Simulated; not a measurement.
# Ga2S3: lattice vibrations and screening, part 2 of 3

The task, for Ga2S3: relax to small forces and stress, get the zone-centre modes and read the electric field gradients at the nuclei.

DFT PBE, scalar-relativistic, plane waves, PAW.

### Step 3. Phonons at the zone centre

File input.yaml:

```yaml
crystal:
  lattice:
    - [5.7186628788, -3.2746823332, 0.0286934866]
    - [5.7186628788, 3.2746823332, 0.0286934866]
    - [-3.7109601966, 0.0, 6.0836481604]
  atoms:
    - { symbol: Ga, position: [0.6389762611, 0.4435203178, 0.1267031611] }
    - { symbol: Ga, position: [0.4435203178, 0.6389762611, 0.6267031611] }
    - { symbol: Ga, position: [0.2654728803, 0.1359084777, 0.1164917489] }
    - { symbol: Ga, position: [0.1359084777, 0.2654728803, 0.6164917489] }
    - { symbol: S, position: [0.9083012344, 0.0917886986, 0.9794568161] }
    - { symbol: S, position: [0.0917886986, 0.9083012344, 0.4794568161] }
    - { symbol: S, position: [0.4237970956, 0.2518838076, 0.4999305347] }
    - { symbol: S, position: [0.2518838076, 0.4237970956, 0.9999305347] }
    - { symbol: S, position: [0.5805692768, 0.7583619499, 0.0102277392] }
    - { symbol: S, position: [0.7583619499, 0.5805692768, 0.5102277392] }
basis:
  ecutwfc: 420
kpoints:
  mp_grid: { grid: [6, 6, 6] }
hamiltonian:
  xc: pbe
scf:
  occupations: { method: fixed }
output:
  eigenvalues: true
phonons:
  method: dfpt
  dielectric: true
  rigid_motions: translations
  eigenvectors: true
```

On the command line:

```sh
$ dft run input.yaml --threads 8 --pin off --max-ram 22528MiB --backend cpu --events-out ev --progress --plain --runs-dir out
```

Log:

```text
Warning: RAYON_NUM_THREADS=8 ignored (pool sized by the plan → 8); use --threads N
Engine: dft, x86_64-unknown-linux-gnu
Pseudopotentials: kind: paw
Pseudopotential: Ga, paw, valence charge 13, recommended cutoff 420 eV (normal), Ga.paw
Pseudopotential: S, paw, valence charge 6, recommended cutoff 420 eV (normal), S.paw
Functional definition: PBE
  parameter kappa = 0.804
  parameter beta = 0.06672455060314922
  exchange = pbe_x(kappa = kappa, mu = beta*pi^2/3)
  correlation = pbe_c(beta = beta)
Crystal: 10 atoms, lattice volume = 228.552 Å³
Basis set: ecut = 420 eV, 4439 PW (Γ), exchange–correlation on 90×90×96 points (8 copies of the dense FFT grid, shifted against one another)
Bands: 54, of which v1, the nominal top of the filled ones, is band 44 counted from 1 (43 counted from 0)
Symmetry: 2 space group operations
k-points: 112 of 216 (irreducible under 1 space group operation, time reversal used)
Non-local potential: Ga, projectors of the file, l = 0: 2, l = 1: 2, l = 2: 3, l = 3: 1
Non-local potential: S, projectors of the file, l = 0: 2, l = 1: 2, l = 2: 2
PAW form: soft (Blöchl's): semilocal exchange-correlation on the pseudo side does not see the compensation charge
PAW one-centre angular grid: Ga, 590 points (default); XC on 64 Gauss nodes
PAW one-centre angular grid: S, 110 points (default); XC on 64 Gauss nodes
Initial density: superposition of atomic densities (neutral atoms: chi_scale 0, normalization atom), corrected by the library's trained network
Initial wavefunctions: pseudopotential atomic-orbital guess
Functional: x = pbe(κ = 0.804, μ = 0.2195149727645171), c = pbe(β = 0.06672455060314922)
SCF iter   1: F=—  HF=-20551.147379 eV  |F-HF|=—  |Δ(HF+E_count)|=         —  Δρ=8.53e-4  dr2=1.46e-3  ethr=1.77e-3  ⟨swp⟩=5.0  Hψ=19571  notcnv=0  defer=786
preconditioner: auto → Resta (q_TF=auto, 2.327 Å⁻¹)  ε∞=3.8  [insulator: Δε(μ)=1.663 eV  Ē_g=13.717 eV  n_scr=58 (ndim 8)  ℏωp=23.0 eV  f_vac=0.038  ε∞_Penn≈3.8]
SCF iter   2: F=—  HF=-20551.149120 eV  |F-HF|=—  |Δ(HF+E_count)|=   1.74e-3  Δρ=4.86e-4  dr2=4.62e-4  ethr=1.66e-6  ⟨swp⟩=2.1  Hψ=12229  notcnv=0  defer=896
SCF iter   3: F=—  HF=-20551.149553 eV  |F-HF|=—  |Δ(HF+E_count)|=   4.33e-4  Δρ=1.25e-4  dr2=3.51e-5  ethr=5.26e-7  ⟨swp⟩=2.0  Hψ=8310  notcnv=0  defer=896
SCF iter   4: F=—  HF=-20551.149559 eV  |F-HF|=—  |Δ(HF+E_count)|=   5.61e-6  Δρ=4.99e-5  dr2=5.89e-6  ethr=3.99e-8  ⟨swp⟩=2.0  Hψ=10326  notcnv=0  defer=713
SCF iter   5: F=—  HF=-20551.149547 eV  |F-HF|=—  |Δ(HF+E_count)|=   1.13e-5  Δρ=2.77e-5  dr2=1.33e-6  ethr=6.69e-9  ⟨swp⟩=2.0  Hψ=10326  notcnv=0  defer=650
SCF iter   6: F=—  HF=-20551.149547 eV  |F-HF|=—  |Δ(HF+E_count)|=   4.16e-7  Δρ=7.20e-6  dr2=1.29e-7  ethr=1.51e-9  ⟨swp⟩=2.0  Hψ=10326  notcnv=0  defer=650
SCF iter   7: F=—  HF=-20551.149547 eV  |F-HF|=—  |Δ(HF+E_count)|=   1.31e-7  Δρ=2.17e-6  dr2=1.28e-8  ethr=1.47e-10  ⟨swp⟩=2.0  Hψ=10326  notcnv=0  defer=650
SCF iter   8: F=—  HF=-20551.149547 eV  |F-HF|=—  |Δ(HF+E_count)|=   2.35e-8  Δρ=8.53e-7  dr2=1.86e-9  ethr=1.46e-11  ⟨swp⟩=2.0  Hψ=8086  notcnv=0  defer=650
SCF iter   9: F=—  HF=-20551.149547 eV  |F-HF|=—  |Δ(HF+E_count)|=  9.50e-10  Δρ=2.49e-7  dr2=1.31e-10  ethr=2.12e-12  ⟨swp⟩=2.0  Hψ=8083  notcnv=0  defer=650
SCF iter  10: F=-20551.149547 eV  HF=-20551.149547 eV  |F-HF|=3.64e-11  |Δ(HF+E_count)|=  1.24e-10  Δρ=1.03e-7  dr2=2.08e-11  ethr=1.00e-12  ⟨swp⟩=13.3  Hψ=39066  notcnv=0
SCF 1 converged in 10 iterations: F = -20551.149547 eV  dr2 = 2.08e-11
NSCF: frozen V_eff on 3 k-points
DFPT response loops at Γ: preconditioner auto → Resta (q_TF=auto, 2.327 Å⁻¹)  ε∞=6.0 (no band partly filled); β = 1.00, the filter's whole step (`scf.mixing.beta` (0.50) is not read by the response loops at its default; to damp them type it under 1.00, their step now; it binds the ground state too); Broyden in place of MSR1
── the response to a field inside a basis, on 6×6×6 k-points: an SCF that follows is theirs, and a resumed run solves both again ──
Bands: 45, of which v1, the nominal top of the filled ones, is band 44 counted from 1 (43 counted from 0)
k-points: 63 of 216 (time reversal used)
Initial density: handed on by an earlier stage of this run
Initial wavefunctions: pseudopotential atomic-orbital guess (no wavefunctions were taken with the density)
Eigensolver: Dense (63 Hₖ)
SCF iter   1: F=—  HF=-20550.987402 eV  |F-HF|=—  |Δ(HF+E_count)|=         —  Δρ=4.32e-4  dr2=1.55e-4  ethr=1.00e-1
preconditioner: auto → Resta (q_TF=auto, 2.327 Å⁻¹)  ε∞=4.6  [insulator: Δε(μ)=1.829 eV  Ē_g=12.129 eV  n_scr=58 (ndim 8)  ℏωp=23.0 eV  f_vac=0.039  ε∞_Penn≈4.6]
SCF iter   2: F=—  HF=-20550.987489 eV  |F-HF|=—  |Δ(HF+E_count)|=   8.76e-5  Δρ=2.22e-4  dr2=4.11e-5  ethr=1.77e-7
SCF iter   3: F=—  HF=-20550.987535 eV  |F-HF|=—  |Δ(HF+E_count)|=   4.61e-5  Δρ=6.25e-5  dr2=5.73e-6  ethr=4.67e-8
SCF iter   4: F=—  HF=-20550.987534 eV  |F-HF|=—  |Δ(HF+E_count)|=   1.03e-6  Δρ=1.34e-5  dr2=5.37e-7  ethr=6.51e-9
SCF iter   5: F=-20550.987535 eV  HF=-20550.987535 eV  |F-HF|=6.40e-8  |Δ(HF+E_count)|=   3.29e-7  Δρ=4.24e-6  dr2=5.98e-8  ethr=6.11e-10
SCF 1 converged in 5 iterations: F = -20550.987535 eV  dr2 = 5.98e-8
DFPT response loops at Γ: preconditioner auto → Resta (q_TF=auto, 2.327 Å⁻¹)  ε∞=5.7 (no band partly filled); β = 1.00, the filter's whole step (`scf.mixing.beta` (0.50) is not read by the response loops at its default; to damp them type it under 1.00, their step now; it binds the ground state too); Broyden in place of MSR1
SCF converged after 10 iterations
Free energy (F): -20551.149547 eV
Harris-Foulkes:  -20551.149547 eV  (|F-HF|=3.64e-11)
Internal energy: -20551.149547 eV  (E = F + TS)
E sigma→0 (E₀):  -20551.149547 eV
Fermi energy:    4.905498 eV
--- Per-component energies (eV) ---
  E_band       = -410.999615
  E_kinetic    = 1097.425164
  E_local      = -10364.544309  (includes V_loc(G=0)·N_el)
  E_nonlocal   = 1879.438226
  E_hartree    = 4709.901043
  E_xc         = -853.747697
  E_vxc        = -749.831183  (∫ρ·V_xc dr)
  E_paw        = -11568.161137  (= ΣΔE_a)
  E_vpaw       = -1693.288897  (= ΣTr[D̂ρ^β])
  E_aug_tail   = -0.000444  (compensation charges beyond the density's cutoff)
  E_ewald      = -5451.460393
  E_smearing   = -0.000000  (= −TS)
  E_closure    = 0.000000  (closes the sum)
  Σ components = -20551.149547   (vs F -20551.149547, Δ=0.00e0)
--- Band table (eV; the first three rows and the last of 112) ---
  k-point 0: bands = ["-9.9834", "-9.9589", "-9.9561", "-9.9310", "-9.8820", "-9.7484", "-9.7435", "-9.7371", "-9.7234", "-9.7226", "-9.7040", "-9.6900", "-9.6653", "-9.6558", "-9.6471", "-9.6470", "-9.6429", "-9.6394", "-9.6359", "-9.6305", "-8.8731", "-7.2749", "-7.1170", "-7.1136", "-6.5141", "-6.4218", "-2.0255", "-1.9206", "-1.6649", "0.7184", "0.8985", "0.9335", "1.4749", "1.6753", "1.6826", "2.3037", "2.5132", "2.9437", "3.3659", "3.6287", "3.8750", "4.1981", "4.3938", "4.9055", "6.5840", "7.2273", "7.8456", "8.2104", "9.3134", "9.7541", "10.0847", "10.3791", "10.4768", "10.6561"]
  k-point 1: bands = ["-9.9792", "-9.9603", "-9.9562", "-9.9323", "-9.8784", "-9.7617", "-9.7477", "-9.7365", "-9.7254", "-9.7239", "-9.7024", "-9.6906", "-9.6654", "-9.6573", "-9.6469", "-9.6467", "-9.6415", "-9.6396", "-9.6363", "-9.6298", "-8.7850", "-7.4301", "-7.1195", "-7.1171", "-6.4910", "-6.4240", "-1.9695", "-1.8806", "-1.4136", "0.5949", "0.9406", "1.1582", "1.1659", "1.6962", "1.9012", "1.9527", "2.3870", "2.9139", "3.3618", "3.6174", "3.8819", "4.0504", "4.3579", "4.7210", "7.0111", "7.2707", "8.0299", "8.3019", "8.8360", "10.0399", "10.2772", "10.3040", "10.5773", "10.9058"]
  k-point 2: bands = ["-9.9705", "-9.9633", "-9.9539", "-9.9367", "-9.8659", "-9.8018", "-9.7454", "-9.7366", "-9.7288", "-9.7259", "-9.6988", "-9.6924", "-9.6650", "-9.6604", "-9.6454", "-9.6454", "-9.6409", "-9.6406", "-9.6347", "-9.6294", "-8.5430", "-7.7874", "-7.1247", "-7.1238", "-6.4586", "-6.4298", "-1.8412", "-1.7884", "-0.7704", "0.5231", "0.7068", "0.8387", "1.4321", "1.6602", "1.6787", "2.0322", "2.4135", "2.4676", "3.2223", "3.6059", "3.7873", "3.8684", "4.2942", "4.5140", "7.4803", "7.6110", "8.4997", "8.5159", "8.7290", "9.5740", "10.0661", "10.5952", "10.5982", "10.8777"]
  k-point 111: bands = ["-9.9727", "-9.9727", "-9.9291", "-9.9291", "-9.8635", "-9.8635", "-9.7302", "-9.7302", "-9.7197", "-9.7197", "-9.7007", "-9.7007", "-9.6649", "-9.6649", "-9.6505", "-9.6505", "-9.6375", "-9.6375", "-9.6302", "-9.6302", "-8.0718", "-8.0718", "-7.2194", "-7.2194", "-6.5280", "-6.5280", "-1.7480", "-1.7480", "-0.3809", "-0.3809", "0.8984", "0.8984", "1.8475", "1.8475", "2.1815", "2.1815", "2.7509", "2.7509", "3.2310", "3.2310", "3.5545", "3.5545", "4.3940", "4.3940", "7.4178", "7.4178", "8.1070", "8.1070", "9.0137", "9.0137", "9.7119", "9.7119", "10.1372", "10.1372"]
--- Phonons (Γ-DFPT): 15 representative perturbations + reference, on 112 of 216 k-points (Σ response iterations 64) ---
  k mesh reduced under 1 symmetry operation, with k and −k counted as one. Each operation leaves every solved perturbation unchanged. A smaller set is not considered because the run solves the response to a homogeneous field
  ASR residual: 1.359e-4 → 0.000e0 eV/Å²; symmetrization residual: 3.396e-6 eV/Å²
  ASR residual per site (eV/Å²): 1.13e-4 1.13e-4 1.12e-4 1.12e-4 1.94e-5 1.94e-5 1.36e-4 1.36e-4 1.19e-4 1.19e-4
  Γ frequencies (cm⁻¹): 0.00 0.00 0.00 69.65 77.75 81.74 93.46 104.86 107.91 133.95 136.10 137.14 149.29 161.82 210.63 248.32 260.92 268.54 286.39 301.09 305.36 306.81 309.18 323.63 327.18 327.31 364.92 365.35 383.27 383.35
  ε∞ (high-frequency dielectric tensor):
        5.782910     0.000000    -0.151939
        0.000000     5.920347    -0.000000
       -0.151939    -0.000000     6.040203
  ε⁰ (static dielectric tensor: ions relaxed, cell fixed):
        9.437982     0.000000    -1.870873
        0.000000     9.371154    -0.000000
       -1.870873    -0.000000    11.945348
  ε⁰ − ε∞ (ionic part):
        3.655072     0.000000    -1.718934
        0.000000     3.450807    -0.000000
       -1.718934    -0.000000     5.905145
  softest optical mode at Γ: 69.65 cm⁻¹; the repairs (sum rule, projections) moved no ω² at Γ by more than (1.73 cm⁻¹)²
  Born effective charges Z* (e; rows j = field, columns β = displacement):
    site 0:
         2.62873   -0.61303   -0.41654
         0.58315    2.61847   -0.16316
        -0.01628   -0.51994    2.74916
    site 1:
         2.62873    0.61303   -0.41654
        -0.58315    2.61847    0.16316
        -0.01628    0.51994    2.74916
    site 2:
         2.59866    0.48530    0.03921
        -0.67901    2.68155    0.32959
        -0.31584    0.28066    2.76894
    site 3:
         2.59866   -0.48530    0.03921
         0.67901    2.68155   -0.32959
        -0.31584   -0.28066    2.76894
    site 4:
        -1.51361    0.63293   -0.10467
         0.55991   -2.15295   -0.05744
        -0.12346    0.04440   -1.16425
    site 5:
        -1.51361   -0.63293   -0.10467
        -0.55991   -2.15295    0.05744
        -0.12346   -0.04440   -1.16425
    site 6:
        -2.32199   -0.12137   -0.06322
        -0.05732   -1.01164   -0.39889
         0.05470   -0.49431   -2.21432
    site 7:
        -2.32199    0.12137   -0.06322
         0.05732   -1.01164    0.39889
         0.05470    0.49431   -2.21432
    site 8:
        -1.39178   -0.60893    0.54522
        -0.53571   -2.13543   -0.12739
         0.40088   -0.18741   -2.13953
    site 9:
        -1.39178    0.60893    0.54522
         0.53571   -2.13543    0.12739
         0.40088    0.18741   -2.13953
  Z* charge neutrality: 1.968e-2 e pre-enforcement
  solved inside a basis spanned on kpoints, on 6×6×6 k-points, its susceptibility summed on 10×10×8: ε∞ is read to err by 2.3e-2, Z* by 2.0e-2 e (field_mesh: kpoints solves on kpoints); Z* is corrected for what the basis lacks
  optical modes at Γ without the LO–TO term, one row a degenerate level:
      ω (cm⁻¹)  modes    IR ((D/Å)²/amu)
         69.65      1             0.4784
         77.75      1             0.0261
         81.74      1             1.8836
         93.46      1             0.4164
        104.86      1             0.1144
        107.91      1             0.3810
        133.95      1             0.0174
        136.10      1             0.2691
        137.14      1             1.3305
        149.29      1             0.9307
        161.82      1             0.8418
        210.63      1             1.3240
        248.32      1             0.0029
        260.92      1             3.7182
        268.54      1             1.1553
        286.39      1            20.0588
        301.09      1            10.5299
        305.36      1             4.1665
        306.81      1             5.9053
        309.18      1             1.5828
        323.63      1             0.5702
        327.18      1             0.5126
        327.31      1             6.8822
        364.92      1             0.0613
        365.35      1             2.2944
        383.27      1             8.7354
        383.35      1             3.1793
  optical modes at Γ + LO–TO along q̂ = [1.0000, 0.0000, 0.0000]:
      ω (cm⁻¹)  modes    IR ((D/Å)²/amu)
         69.87      1             0.3489
         77.75      1             0.0261
         84.82      1             1.5814
         93.46      1             0.4164
        104.86      1             0.1144
        108.50      1             0.3958
        133.99      1             0.0026
        136.10      1             0.2691
        140.78      1             0.8499
        149.29      1             0.9307
        161.82      1             0.8418
        211.91      1             0.8168
        248.32      1             0.0029
        265.21      1             0.9387
        268.54      1             1.1553
        287.89      1            20.2776
        301.09      1            10.5299
        305.94      1             0.0354
        309.18      1             1.5828
        318.04      1             2.6105
        323.63      1             0.5702
        327.18      1             0.5126
        349.04      1             8.1628
        364.92      1             0.0613
        367.59      1             3.0997
        383.27      1             8.7354
        397.76      1            12.4994
  optical modes at Γ + LO–TO along q̂ = [0.0000, 1.0000, 0.0000]:
      ω (cm⁻¹)  modes    IR ((D/Å)²/amu)
         69.65      1             0.4784
         77.89      1             0.0077
         81.74      1             1.8836
         95.50      1             0.1421
        105.48      1             0.0590
        107.91      1             0.3810
        133.95      1             0.0174
        136.91      1             0.0713
        137.14      1             1.3305
        152.10      1             0.2866
        165.52      1             0.6511
        210.63      1             1.3240
        248.32      1             0.0008
        260.92      1             3.7182
        270.07      1             0.2316
        286.39      1            20.0588
        305.36      1             4.1665
        306.81      1             5.9053
        307.74      1             0.1510
        320.08      1             1.6176
        325.60      1             0.4499
        327.31      1             6.8822
        333.50      1             4.8866
        365.01      1             0.0301
        365.35      1             2.2944
        383.35      1             3.1793
        409.15      1            17.1634
  optical modes at Γ + LO–TO along q̂ = [0.0000, 0.0000, 1.0000]:
      ω (cm⁻¹)  modes    IR ((D/Å)²/amu)
         71.30      1             0.0482
         77.75      1             0.0261
         90.17      1             1.0138
         93.46      1             0.4164
        104.86      1             0.1144
        109.54      1             0.4265
        133.96      1             0.0137
        136.10      1             0.2691
        139.01      1             1.1012
        149.29      1             0.9307
        161.82      1             0.8418
        212.16      1             0.6739
        248.32      1             0.0029
        261.67      1             2.6572
        268.54      1             1.1553
        301.09      1            10.5299
        305.28      1             5.9729
        306.57      1             6.0201
        309.18      1             1.5828
        318.61      1             8.1158
        323.63      1             0.5702
        327.18      1             0.5126
        343.50      1            11.0198
        364.92      1             0.0613
        374.95      1            11.0398
        383.27      1             8.7354
        383.73      1             3.5167
```

Wall time 10 min (8 threads of AMD EPYC 7R43 (Zen 3), shared host); peak memory 6.2 GiB.

Optical levels at the zone centre, without the three acoustic modes and without the macroscopic field of LO modes (i: imaginary):

| cm⁻¹ | THz | modes | IR intensity ((D/Å)²/amu) |
| --- | --- | --- | --- |
| 70 | 2.09 | 1 | 0.48 |
| 78 | 2.33 | 1 | 0.03 |
| 82 | 2.45 | 1 | 1.88 |
| 93 | 2.80 | 1 | 0.42 |
| 105 | 3.14 | 1 | 0.11 |
| 108 | 3.24 | 1 | 0.38 |
| 134 | 4.02 | 1 | 0.02 |
| 136 | 4.08 | 1 | 0.27 |
| 137 | 4.11 | 1 | 1.33 |
| 149 | 4.48 | 1 | 0.93 |
| 162 | 4.85 | 1 | 0.84 |
| 211 | 6.31 | 1 | 1.32 |
| 248 | 7.44 | 1 | 0.00 |
| 261 | 7.82 | 1 | 3.72 |
| 269 | 8.05 | 1 | 1.16 |
| 286 | 8.59 | 1 | 20.06 |
| 301 | 9.03 | 1 | 10.53 |
| 305 | 9.15 | 1 | 4.17 |
| 307 | 9.20 | 1 | 5.91 |
| 309 | 9.27 | 1 | 1.58 |
| 324 | 9.70 | 1 | 0.57 |
| 327 | 9.81 | 1 | 0.51 |
| 327 | 9.81 | 1 | 6.88 |
| 365 | 10.94 | 1 | 0.06 |
| 365 | 10.95 | 1 | 2.29 |
| 383 | 11.49 | 1 | 8.74 |
| 383 | 11.49 | 1 | 3.18 |

Displacements in the lowest optical mode (70 cm⁻¹), eigenvector over the root of the mass, scaled so that the longest move is 1.

| atom | x | y | z |
| --- | --- | --- | --- |
| Ga1 | -0.08 | 0.50 | 0.29 |
| Ga2 | -0.08 | -0.50 | 0.29 |
| Ga3 | -0.02 | 0.63 | -0.09 |
| Ga4 | -0.02 | -0.63 | -0.09 |
| S5 | 0.32 | 0.81 | -0.49 |
| S6 | 0.32 | -0.81 | -0.49 |
| S7 | 0.02 | -0.36 | -0.17 |
| S8 | 0.02 | 0.36 | -0.17 |
| S9 | -0.13 | 0.49 | 0.22 |
| S10 | -0.13 | -0.49 | 0.22 |

Displacements in the highest mode (383 cm⁻¹), eigenvector over the root of the mass, scaled so that the longest move is 1.

| atom | x | y | z |
| --- | --- | --- | --- |
| Ga1 | -0.02 | -0.25 | -0.15 |
| Ga2 | -0.02 | 0.25 | -0.15 |
| Ga3 | 0.18 | -0.06 | 0.09 |
| Ga4 | 0.18 | 0.06 | 0.09 |
| S5 | -0.44 | 0.90 | 0.07 |
| S6 | -0.44 | -0.90 | 0.07 |
| S7 | 0.05 | 0.08 | 0.04 |
| S8 | 0.05 | -0.08 | 0.04 |
| S9 | 0.05 | -0.11 | 0.01 |
| S10 | 0.05 | 0.11 | 0.01 |

Diagonal Born charges in e, distinct sites:

| atom | Z*xx | Z*yy | Z*zz | mean |
| --- | --- | --- | --- | --- |
| Ga1 | 2.63 | 2.62 | 2.75 | 2.67 |
| Ga3 | 2.60 | 2.68 | 2.77 | 2.68 |
| S5 | -1.51 | -2.15 | -1.16 | -1.61 |
| S7 | -2.32 | -1.01 | -2.21 | -1.85 |
| S9 | -1.39 | -2.14 | -2.14 | -1.89 |

Each polar mode adds Δε = (4.92064×10⁷/V)·S/ν² along z (S its oscillator strength in e²/amu, ν in cm⁻¹, V = 228.55 Å³):

| ν (cm⁻¹) | S_zz | Δε |
| --- | --- | --- |
| 69.7 | 0.0191 | 0.85 |
| 81.7 | 0.0598 | 1.93 |
| 107.9 | 0.0113 | 0.21 |
| 137.1 | 0.0191 | 0.22 |
| 210.6 | 0.0328 | 0.16 |
| 260.9 | 0.0348 | 0.11 |
| 286.4 | 0.8114 | 2.13 |
| 305.4 | 0.0018 | 0.00 |
| 306.8 | 0.0056 | 0.01 |
| 327.3 | 0.0845 | 0.17 |
| 365.4 | 0.0723 | 0.12 |
| 383.4 | 0.0019 | 0.00 |

The sum is 5.90; with ε∞,zz = 6.04 that makes 11.95, and the run's static tensor has 11.95.

[end of part 2 of 3]
